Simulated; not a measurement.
# ZnSe (F-43m): Ga in place of Zn, part 2 of 4

Aim: put Ga in place of Zn into a supercell of ZnSe (F-43m) with 32 atoms, relax the atoms and find what it costs and how the neighbours respond, in several charge states.

DFT PBE, scalar-relativistic, plane waves, PAW. Earlier steps stand in the parts before.

### 4 The perfect crystal in the supercell of 32 atoms

Contents of input.yaml:

```yaml
crystal:
  lattice:
    - [5.7317610629, -5.7317610629, 5.7317610629]
    - [-5.7317610629, 5.7317610629, 5.7317610629]
    - [-5.7317610629, -5.7317610629, -5.7317610629]
  atoms:
    - { symbol: Zn, position: [0.25, 0.75, 0.0] }
    - { symbol: Zn, position: [0.5, 0.75, 0.75] }
    - { symbol: Zn, position: [0.75, 0.75, 0.5] }
    - { symbol: Zn, position: [0.0, 0.0, 1.0] }
    - { symbol: Zn, position: [0.25, 0.0, 0.75] }
    - { symbol: Zn, position: [0.0, 0.75, 0.25] }
    - { symbol: Zn, position: [0.75, 0.25, 0.0] }
    - { symbol: Zn, position: [0.5, 0.0, 0.5] }
    - { symbol: Zn, position: [0.75, 0.0, 0.25] }
    - { symbol: Zn, position: [0.0, 0.25, 0.75] }
    - { symbol: Zn, position: [0.5, 0.5, 0.0] }
    - { symbol: Zn, position: [0.25, 0.25, 0.5] }
    - { symbol: Zn, position: [0.75, 0.5, 0.75] }
    - { symbol: Zn, position: [0.5, 0.25, 0.25] }
    - { symbol: Zn, position: [0.0, 0.5, 0.5] }
    - { symbol: Zn, position: [0.25, 0.5, 0.25] }
    - { symbol: Se, position: [0.25, 0.0, 0.0] }
    - { symbol: Se, position: [0.5, 0.0, 0.75] }
    - { symbol: Se, position: [0.75, 0.0, 0.5] }
    - { symbol: Se, position: [0.0, 0.25, 0.0] }
    - { symbol: Se, position: [0.25, 0.25, 0.75] }
    - { symbol: Se, position: [0.0, 0.0, 0.25] }
    - { symbol: Se, position: [0.75, 0.5, 0.0] }
    - { symbol: Se, position: [0.5, 0.25, 0.5] }
    - { symbol: Se, position: [0.75, 0.25, 0.25] }
    - { symbol: Se, position: [0.0, 0.5, 0.75] }
    - { symbol: Se, position: [0.5, 0.75, 0.0] }
    - { symbol: Se, position: [0.25, 0.5, 0.5] }
    - { symbol: Se, position: [0.75, 0.75, 0.75] }
    - { symbol: Se, position: [0.5, 0.5, 0.25] }
    - { symbol: Se, position: [0.0, 0.75, 0.5] }
    - { symbol: Se, position: [0.25, 0.75, 0.25] }
basis:
  ecutwfc: 420
  xc_grid: 2
kpoints:
  mp_grid: { grid: [2, 2, 2], shift: [0.5, 0.5, 0.5] }
hamiltonian:
  xc: pbe
scf:
  occupations: { method: gaussian, width: 0.02 }
output:
  forces: true
  stress: true
  eigenvalues: true
```

Run with:

```sh
$ dft run input.yaml --threads 8 --pin off --max-ram 16384MiB --backend cpu --events-out ev --progress --plain --runs-dir out
```

Log:

```text
Warning: RAYON_NUM_THREADS=8 ignored (pool sized by the plan → 8); use --threads N
Engine: dft, aarch64-unknown-linux-gnu
Pseudopotentials: kind: paw
Pseudopotential: Zn, paw, valence charge 12, recommended cutoff 420 eV (normal), Zn.paw
Pseudopotential: Se, paw, valence charge 16, recommended cutoff 420 eV (normal), Se.paw
Functional definition: PBE
  parameter kappa = 0.804
  parameter beta = 0.06672455060314922
  exchange = pbe_x(kappa = kappa, mu = beta*pi^2/3)
  correlation = pbe_c(beta = beta)
Crystal: 32 atoms, lattice volume = 753.224 Å³
Basis set: ecut = 420 eV, 14771 PW (Γ), exchange–correlation on 144×144×144 points (8 copies of the dense FFT grid, shifted against one another)
Bands: 269, of which v1, the nominal top of the filled ones, is band 224 counted from 1 (223 counted from 0)
Symmetry: 384 space group operations
Space group: F-43m (ITA 216), of the structure as read, at distance tolerance 9.1e-5 Å
k-points: 2 of 8 (time reversal used)
Non-local potential: Zn, projectors of the file, l = 0: 2, l = 1: 2, l = 2: 3, l = 3: 1
Non-local potential: Se, projectors of the file, l = 0: 2, l = 1: 2, l = 2: 3, l = 3: 1
PAW form: soft (Blöchl's): semilocal exchange-correlation on the pseudo side does not see the compensation charge
PAW one-centre angular grid: Zn, 590 points (default); XC on 64 Gauss nodes
PAW one-centre angular grid: Se, 590 points (default); XC on 64 Gauss nodes
Initial density: superposition of atomic densities (neutral atoms: chi_scale 0, normalization atom), corrected by the library's trained network
Initial wavefunctions: pseudopotential atomic-orbital guess
Functional: x = pbe(κ = 0.804, μ = 0.2195149727645171), c = pbe(β = 0.06672455060314922)
SCF iter   1: F=—  HF=-140632.616254 eV  |F-HF|=—  |Δ(HF+E_count)|=         —  Δρ=8.75e-4  dr2=9.82e-3  ethr=1.77e-3  ⟨swp⟩=6.0  Hψ=2028  notcnv=0  defer=13
preconditioner: auto → Resta (q_TF=auto, 2.502 Å⁻¹)  ε∞=5.5  [insulator: Δε(μ)=2.971 eV  Ē_g=10.805 eV  σ=0.020 eV  W_gap=1.00  n_scr=200 (ndim 8)  ℏωp=23.0 eV  f_vac=0.130  D(μ)=0.00/eV (n_scr^D=0)  ε∞_Penn≈5.5]
SCF iter   2: F=—  HF=-140632.613827 eV  |F-HF|=—  |Δ(HF+E_count)|=   2.43e-3  Δρ=4.74e-4  dr2=2.48e-3  ethr=2.19e-6  ⟨swp⟩=2.0  Hψ=801  notcnv=0  defer=59
SCF iter   3: F=—  HF=-140632.614129 eV  |F-HF|=—  |Δ(HF+E_count)|=   3.02e-4  Δρ=2.39e-4  dr2=3.46e-4  ethr=5.54e-7  ⟨swp⟩=2.0  Hψ=745  notcnv=0  defer=41
automatic band count: iteration 3 solves 260 bands in place of 269: the levels show a gap, and the empty bands left out lie too high to hold charge; the band table lists the bands solved (type scf.n_extra_bands for more)
SCF iter   4: F=—  HF=-140632.614060 eV  |F-HF|=—  |Δ(HF+E_count)|=   6.88e-5  Δρ=9.19e-5  dr2=6.90e-5  ethr=7.72e-8  ⟨swp⟩=2.0  Hψ=741  notcnv=0  defer=41
SCF iter   5: F=—  HF=-140632.613996 eV  |F-HF|=—  |Δ(HF+E_count)|=   6.35e-5  Δρ=3.83e-5  dr2=1.45e-5  ethr=1.54e-8  ⟨swp⟩=2.0  Hψ=746  notcnv=0  defer=41
SCF iter   6: F=—  HF=-140632.614023 eV  |F-HF|=—  |Δ(HF+E_count)|=   2.69e-5  Δρ=1.08e-5  dr2=8.91e-7  ethr=3.23e-9  ⟨swp⟩=2.0  Hψ=746  notcnv=0  defer=41
SCF iter   7: F=-140632.614025 eV  HF=-140632.614025 eV  |F-HF|=6.29e-8  |Δ(HF+E_count)|=   1.98e-6  Δρ=2.81e-6  dr2=4.59e-8  ethr=2.23e-11  ⟨swp⟩=7.0  Hψ=2321  notcnv=0
SCF 1 converged in 7 iterations: F = -140632.614025 eV  dr2 = 4.59e-8
SCF converged after 7 iterations
Free energy (F): -140632.614025 eV
Harris-Foulkes:  -140632.614025 eV  (|F-HF|=6.29e-8)
Internal energy: -140632.614025 eV  (E = F + TS)
E sigma→0 (E₀):  -140632.614025 eV
Fermi energy:    7.413274 eV
--- Per-component energies (eV) ---
  E_band       = -6265.716374
  E_kinetic    = 3989.492226
  E_local      = -71063.472539  (includes V_loc(G=0)·N_el)
  E_nonlocal   = 298.798316
  E_hartree    = 32882.939721
  E_xc         = -3856.618495
  E_vxc        = -2394.670283  (∫ρ·V_xc dr)
  E_paw        = -59835.982461  (= ΣΔE_a)
  E_vpaw       = -2861.709766  (= ΣTr[D̂ρ^β])
  E_aug_tail   = -0.014960  (compensation charges beyond the density's cutoff)
  E_ewald      = -43047.755833
  E_smearing   = -0.000000  (= −TS)
  E_closure    = -0.000000  (closes the sum)
  Σ components = -140632.614025   (vs F -140632.614025, Δ=0.00e0)
--- Forces (eV/Å), atoms counted from 1 ---
  atom   1  Zn    -0.00000000     0.00000000    -0.00000000
  atom   2  Zn    -0.00000000     0.00000000    -0.00000000
  atom   3  Zn    -0.00000000     0.00000000     0.00000000
  atom   4  Zn    -0.00000000     0.00000000    -0.00000000
  atom   5  Zn    -0.00000000     0.00000000    -0.00000000
  atom   6  Zn    -0.00000000     0.00000000     0.00000000
  atom   7  Zn    -0.00000000    -0.00000000     0.00000000
  atom   8  Zn    -0.00000000     0.00000000    -0.00000000
  atom   9  Zn    -0.00000000    -0.00000000     0.00000000
  atom  10  Zn    -0.00000000     0.00000000    -0.00000000
  atom  11  Zn    -0.00000000     0.00000000    -0.00000000
  atom  12  Zn    -0.00000000    -0.00000000    -0.00000000
  atom  13  Zn    -0.00000000     0.00000000    -0.00000000
  atom  14  Zn    -0.00000000     0.00000000    -0.00000000
  atom  15  Zn    -0.00000000     0.00000000     0.00000000
  atom  16  Zn    -0.00000000     0.00000000    -0.00000000
  atom  17  Se     0.00000000     0.00000000    -0.00000000
  atom  18  Se     0.00000000    -0.00000000    -0.00000000
  atom  19  Se     0.00000000    -0.00000000     0.00000000
  atom  20  Se     0.00000000     0.00000000     0.00000000
  atom  21  Se     0.00000000     0.00000000     0.00000000
  atom  22  Se     0.00000000     0.00000000    -0.00000000
  atom  23  Se     0.00000000    -0.00000000    -0.00000000
  atom  24  Se     0.00000000     0.00000000    -0.00000000
  atom  25  Se     0.00000000    -0.00000000    -0.00000000
  atom  26  Se     0.00000000     0.00000000    -0.00000000
  atom  27  Se     0.00000000    -0.00000000    -0.00000000
  atom  28  Se     0.00000000     0.00000000     0.00000000
  atom  29  Se     0.00000000    -0.00000000    -0.00000000
  atom  30  Se     0.00000000     0.00000000    -0.00000000
  atom  31  Se     0.00000000     0.00000000     0.00000000
  atom  32  Se     0.00000000     0.00000000    -0.00000000
  max |Σ_I F_I| component: 3.28e-24 eV/Å
--- Stress (GPa, compression-positive) ---
        0.045632      -0.000000       0.000000
       -0.000000       0.045632       0.000000
       -0.000000       0.000000       0.045632
  P = ⅓ Tr σ = 0.0456 GPa (0.456 kbar)
--- Band table (eV) ---
  k-point 0: bands = ["-40.4602", "-40.4602", "-40.4602", "-40.4602", "-40.4602", "-40.4602", "-40.4602", "-40.4602", "-40.4602", "-40.4602", "-40.4602", "-40.4602", "-40.4601", "-40.4601", "-40.4601", "-40.4601", "-40.4601", "-40.4601", "-40.4601", "-40.4601", "-40.4601", "-40.4601", "-40.4601", "-40.4601", "-40.4600", "-40.4600", "-40.4600", "-40.4600", "-40.4600", "-40.4600", "-40.4600", "-40.4600", "-40.4600", "-40.4600", "-40.4600", "-40.4600", "-40.4599", "-40.4599", "-40.4599", "-40.4599", "-40.4599", "-40.4599", "-40.4599", "-40.4599", "-40.4599", "-40.4599", "-40.4599", "-40.4599", "-40.4563", "-40.4563", "-40.4563", "-40.4563", "-40.4563", "-40.4563", "-40.4563", "-40.4563", "-40.4563", "-40.4563", "-40.4563", "-40.4563", "-40.4563", "-40.4563", "-40.4563", "-40.4563", "-40.4563", "-40.4563", "-40.4563", "-40.4563", "-40.4562", "-40.4562", "-40.4562", "-40.4562", "-40.4562", "-40.4562", "-40.4562", "-40.4562", "-40.4562", "-40.4562", "-40.4562", "-40.4562", "-6.3902", "-6.3902", "-6.3902", "-6.3902", "-5.8793", "-5.8793", "-5.8793", "-5.8793", "-5.8793", "-5.8793", "-5.8793", "-5.8793", "-5.8793", "-5.8793", "-5.8793", "-5.8793", "-0.0522", "-0.0522", "-0.0522", "-0.0522", "-0.0522", "-0.0522", "-0.0522", "-0.0522", "-0.0321", "-0.0321", "-0.0321", "-0.0321", "-0.0146", "-0.0146", "-0.0146", "-0.0146", "-0.0146", "-0.0146", "-0.0146", "-0.0146", "-0.0146", "-0.0146", "-0.0146", "-0.0146", "0.0574", "0.0574", "0.0574", "0.0574", "0.0574", "0.0574", "0.0574", "0.0574", "0.0574", "0.0574", "0.0574", "0.0574", "0.1534", "0.1534", "0.1534", "0.1534", "0.1534", "0.1534", "0.1534", "0.1534", "0.1534", "0.1534", "0.1534", "0.1534", "0.2422", "0.2422", "0.2422", "0.2422", "0.2422", "0.2422", "0.2422", "0.2422", "0.2668", "0.2668", "0.2668", "0.2668", "0.2668", "0.2668", "0.2668", "0.2668", "0.2668", "0.2668", "0.2668", "0.2668", "0.3759", "0.3759", "0.3759", "0.3759", "0.3759", "0.3759", "0.3759", "0.3759", "0.3759", "0.3759", "0.3759", "0.3759", "1.8814", "1.8814", "1.8814", "1.8814", "1.8814", "1.8814", "1.8814", "1.8814", "1.8814", "1.8814", "1.8814", "1.8814", "3.3642", "3.3642", "3.3642", "3.3642", "4.0041", "4.0041", "4.0041", "4.0041", "4.0041", "4.0041", "4.0041", "4.0041", "4.0041", "4.0041", "4.0041", "4.0041", "4.8216", "4.8216", "4.8216", "4.8216", "4.8216", "4.8216", "4.8216", "4.8216", "4.8216", "4.8216", "4.8216", "4.8216", "5.8745", "5.8745", "5.8745", "5.8745", "5.8745", "5.8745", "5.8745", "5.8745", "8.9827", "8.9827", "8.9827", "8.9827", "10.0658", "10.0658", "10.0658", "10.0658", "10.0658", "10.0658", "10.0658", "10.0658", "10.0658", "10.0658", "10.0658", "10.0658", "11.8426", "11.8426", "11.8426", "11.8426", "11.8426", "11.8426", "11.8426", "11.8426", "11.8426", "11.8426", "11.8426", "11.8426", "12.7529", "12.7529", "12.7529", "12.7529", "12.7529", "12.7529", "12.7529", "12.7529"]
  k-point 1: bands = ["-40.4603", "-40.4602", "-40.4602", "-40.4602", "-40.4602", "-40.4602", "-40.4602", "-40.4602", "-40.4601", "-40.4601", "-40.4601", "-40.4601", "-40.4601", "-40.4601", "-40.4601", "-40.4601", "-40.4601", "-40.4601", "-40.4600", "-40.4600", "-40.4600", "-40.4600", "-40.4600", "-40.4600", "-40.4600", "-40.4600", "-40.4600", "-40.4600", "-40.4600", "-40.4600", "-40.4600", "-40.4600", "-40.4600", "-40.4600", "-40.4600", "-40.4600", "-40.4600", "-40.4600", "-40.4599", "-40.4599", "-40.4599", "-40.4599", "-40.4599", "-40.4599", "-40.4599", "-40.4599", "-40.4599", "-40.4599", "-40.4564", "-40.4564", "-40.4564", "-40.4563", "-40.4563", "-40.4563", "-40.4563", "-40.4563", "-40.4563", "-40.4563", "-40.4563", "-40.4563", "-40.4563", "-40.4563", "-40.4563", "-40.4563", "-40.4563", "-40.4563", "-40.4563", "-40.4563", "-40.4563", "-40.4562", "-40.4562", "-40.4562", "-40.4562", "-40.4562", "-40.4562", "-40.4562", "-40.4562", "-40.4562", "-40.4562", "-40.4562", "-6.6023", "-6.2002", "-6.2002", "-6.2002", "-6.2002", "-6.0041", "-6.0041", "-6.0041", "-6.0041", "-5.9127", "-5.8223", "-5.8223", "-5.8223", "-5.8223", "-5.7454", "-5.7454", "-0.1039", "-0.0713", "-0.0713", "-0.0644", "-0.0516", "-0.0516", "-0.0516", "-0.0516", "-0.0149", "-0.0149", "-0.0131", "-0.0131", "-0.0131", "-0.0131", "-0.0052", "-0.0052", "-0.0052", "-0.0052", "-0.0037", "-0.0037", "-0.0037", "-0.0037", "0.0103", "0.0103", "0.0103", "0.0103", "0.0254", "0.0254", "0.0254", "0.0254", "0.0537", "0.0537", "0.0537", "0.0537", "0.0918", "0.0918", "0.1095", "0.1095", "0.1525", "0.1525", "0.2056", "0.2056", "0.2056", "0.2056", "0.2172", "0.2172", "0.2172", "0.2172", "0.2298", "0.2298", "0.2298", "0.2298", "0.2317", "0.2390", "0.2390", "0.2390", "0.2390", "0.2458", "0.2458", "0.2458", "0.2458", "0.2484", "0.2646", "0.2646", "0.2646", "0.2646", "0.2695", "0.2695", "0.2796", "0.2837", "0.3080", "0.3080", "0.3080", "0.3080", "0.4317", "0.4317", "0.4317", "0.4317", "0.4638", "0.4638", "1.7384", "1.7384", "1.7384", "1.7384", "1.7568", "1.7568", "1.8868", "1.8868", "1.8868", "1.8868", "2.2848", "3.0163", "3.0163", "3.0163", "3.0163", "3.4872", "3.4872", "3.4872", "3.4872", "3.9694", "3.9694", "4.0246", "4.0246", "4.5014", "4.5014", "4.6669", "4.6669", "4.6669", "4.6669", "4.6870", "4.6870", "4.6870", "4.6870", "4.7388", "4.7388", "4.7388", "4.7388", "5.0117", "5.4503", "5.4503", "5.4503", "5.4503", "5.4843", "5.4843", "5.4843", "5.4843", "5.9259", "5.9259", "8.9006", "9.6105", "9.6105", "9.6105", "9.6105", "9.6227", "10.0541", "10.2441", "10.2441", "10.3220", "10.3220", "10.3220", "10.3220", "10.5656", "10.5656", "10.9065", "10.9065", "10.9065", "10.9065", "11.2212", "11.2212", "11.2212", "11.2212", "11.4100", "12.2791", "12.2791", "12.2791", "12.2791", "12.3964", "12.3964", "12.3964", "12.3964", "12.7760", "12.7760", "13.0067", "13.0067"]
```

It took 8.6 s on 8 threads of Arm Neoverse V2, shared host; peak memory 2.2 GiB.

Read off: volume 23.538 Å³/atom, pressure 0.05 GPa, gap on the mesh 2.97 eV.

### 5 Charge 0, atoms relaxed

Edit input.yaml of step 4 so:

```diff
@@ -6,3 +6,3 @@
   atoms:
-    - { symbol: Zn, position: [0.25, 0.75, 0.0] }
+    - { symbol: Ga, position: [0.25, 0.75, 0.0], spin: 0.2 }
     - { symbol: Zn, position: [0.5, 0.75, 0.75] }
@@ -22,3 +22,3 @@
     - { symbol: Zn, position: [0.25, 0.5, 0.25] }
-    - { symbol: Se, position: [0.25, 0.0, 0.0] }
+    - { symbol: Se, position: [0.25, 0.0, 0.0], spin: 0.2 }
     - { symbol: Se, position: [0.5, 0.0, 0.75] }
@@ -31,4 +31,4 @@
     - { symbol: Se, position: [0.75, 0.25, 0.25] }
-    - { symbol: Se, position: [0.0, 0.5, 0.75] }
-    - { symbol: Se, position: [0.5, 0.75, 0.0] }
+    - { symbol: Se, position: [0.0, 0.5, 0.75], spin: 0.2 }
+    - { symbol: Se, position: [0.5, 0.75, 0.0], spin: 0.2 }
     - { symbol: Se, position: [0.25, 0.5, 0.5] }
@@ -37,3 +37,11 @@
     - { symbol: Se, position: [0.0, 0.75, 0.5] }
-    - { symbol: Se, position: [0.25, 0.75, 0.25] }
+    - { symbol: Se, position: [0.25, 0.75, 0.25], spin: 0.2 }
+  host:
+    lattice:
+      - [0.0, 2.8658805314, 2.8658805314]
+      - [2.8658805314, 0.0, 2.8658805314]
+      - [2.8658805314, 2.8658805314, 0.0]
+    atoms:
+      - { symbol: Zn, position: [0.0, 0.0, 0.0] }
+      - { symbol: Se, position: [0.75, 0.75, 0.75] }
 basis:
@@ -47,5 +55,20 @@
   occupations: { method: gaussian, width: 0.02 }
+  lower_state_search: "off"
 output:
   forces: true
-  stress: true
+  stress: false
   eigenvalues: true
+  populations: true
+  charged_corrections:
+    defect_position: [0.25, 0.75, 0.0]
+    epsilon: [[10.7895, 0.0, 0.0], [0.0, 10.7895, 0.0], [0.0, 0.0, 10.7895]]
+  write_density: true
+  write_potential: true
+  elf: true
+  volumetric_format: npy
+magnetization:
+  spin_polarized: true
+relax:
+  adjacent_minimum: "off"
+  f_tol: 0.03
+  max_steps: 40
```

Run with:

```sh
$ dft run input.yaml --threads 8 --pin off --max-ram 16384MiB --backend cpu --events-out ev --progress --plain --runs-dir out
```

Log, cut to the lines that bear on the results:

```text
Warning: RAYON_NUM_THREADS=8 ignored (pool sized by the plan → 8); use --threads N
[...]
Pseudopotentials: kind: paw
Pseudopotential: Ga, paw, valence charge 13, recommended cutoff 420 eV (normal), Ga.paw
Pseudopotential: Zn, paw, valence charge 12, recommended cutoff 420 eV (normal), Zn.paw
Pseudopotential: Se, paw, valence charge 16, recommended cutoff 420 eV (normal), Se.paw
Functional definition: PBE
[...]
Crystal: 32 atoms, lattice volume = 753.224 Å³
[...]
spin=Collinear: Resta preconditioning applied to the charge; magnetization (m = ρ↑ − ρ↓) channel mixes plain (no charge-response kernel on spin).
[...]
SCF iter   8: F=-141095.213066 eV  HF=-141095.213066 eV  |F-HF|=1.89e-9  |Δ(HF+E_count)|=   8.89e-7  Δρ=1.62e-6 (↑1.62e-6 ↓1.56e-6)  dr2=1.09e-7  dr2_m=3.28e-10  M=0.500 μB ∫|m|=0.564 μB  ethr=1.90e-10  ⟨swp⟩=6.8  Hψ=6926  notcnv=0
[...]
```

### 6 The log goes on: Ga_Zn, charge +0, atoms relaxed at the host's cell

The log, continued, cut to the lines that bear on the results:

```text
relax step   3: F+E_penalty+E_count = -141095.21306569 eV  Δ(F+E_penalty+E_count) = -1.633e-2 eV  max|allowed force component| = 4.878e-2 eV/Å  Δτ_max = 0.0602 Å  (8 SCF iters, dr2 threshold 1.05e-6 eV, accepted)
[...]
relax step   4: F+E_penalty+E_count = -141095.21697084 eV  Δ(F+E_penalty+E_count) = -3.905e-3 eV  max|allowed force component| = 3.547e-3 eV/Å  Δτ_max = 0.0164 Å  (7 SCF iters, accepted)
SCF converged after 7 iterations
[...]
  atom   1  Ga    -0.00000000     0.00000000     0.00000000
  atom   2  Zn    -0.00142501     0.00205993    -0.00142501
  atom   3  Zn    -0.00000000    -0.00000000    -0.00000000
  atom   4  Zn     0.00142501    -0.00142501    -0.00205993
  atom   5  Zn     0.00205993    -0.00142501    -0.00142501
  atom   6  Zn     0.00142501     0.00205993     0.00142501
  atom   7  Zn    -0.00000000     0.00000000     0.00000000
  atom   8  Zn     0.00142501     0.00142501     0.00205993
[...]
--- Band table (eV) ---
[...]
```

### 7 The output, continued: Ga_Zn, charge +0, atoms relaxed at the host's cell

Output, continued, cut to the lines that bear on the results:

```text
[...]
--- Relaxed structure (4 steps of the walk, 4 accepted, 0 SCFs on fresh bases) ---
  F+E_penalty+E_count = -141095.21697084 eV   max|allowed force component| = 3.547e-3 eV/Å
  atoms:
    - { symbol: Ga, position: [0.24999999999999994, 0.75, 0.0] }
    - { symbol: Zn, position: [0.5025966203503337, 0.75, 0.748121208397422] }
    - { symbol: Zn, position: [0.75, 0.75, 0.49999999999999994] }
[...]
    - { symbol: Se, position: [0.4976329799421835, 0.24803105307712037, 0.49803105307712037] }
    - { symbol: Se, position: [0.7480310530771204, 0.24803105307712034, 0.24763297994218345] }
    - { symbol: Se, position: [-0.011351096626165638, 0.48864890337383426, 0.7386489033738343] }
    - { symbol: Se, position: [0.5113510966261656, 0.75, 0.0] }
    - { symbol: Se, position: [0.25, 0.4996019268650631, 0.5019689469228796] }
    - { symbol: Se, position: [0.7519689469228796, 0.75, 0.7496019268650631] }
```

(Part 2 of 4 ends here.)
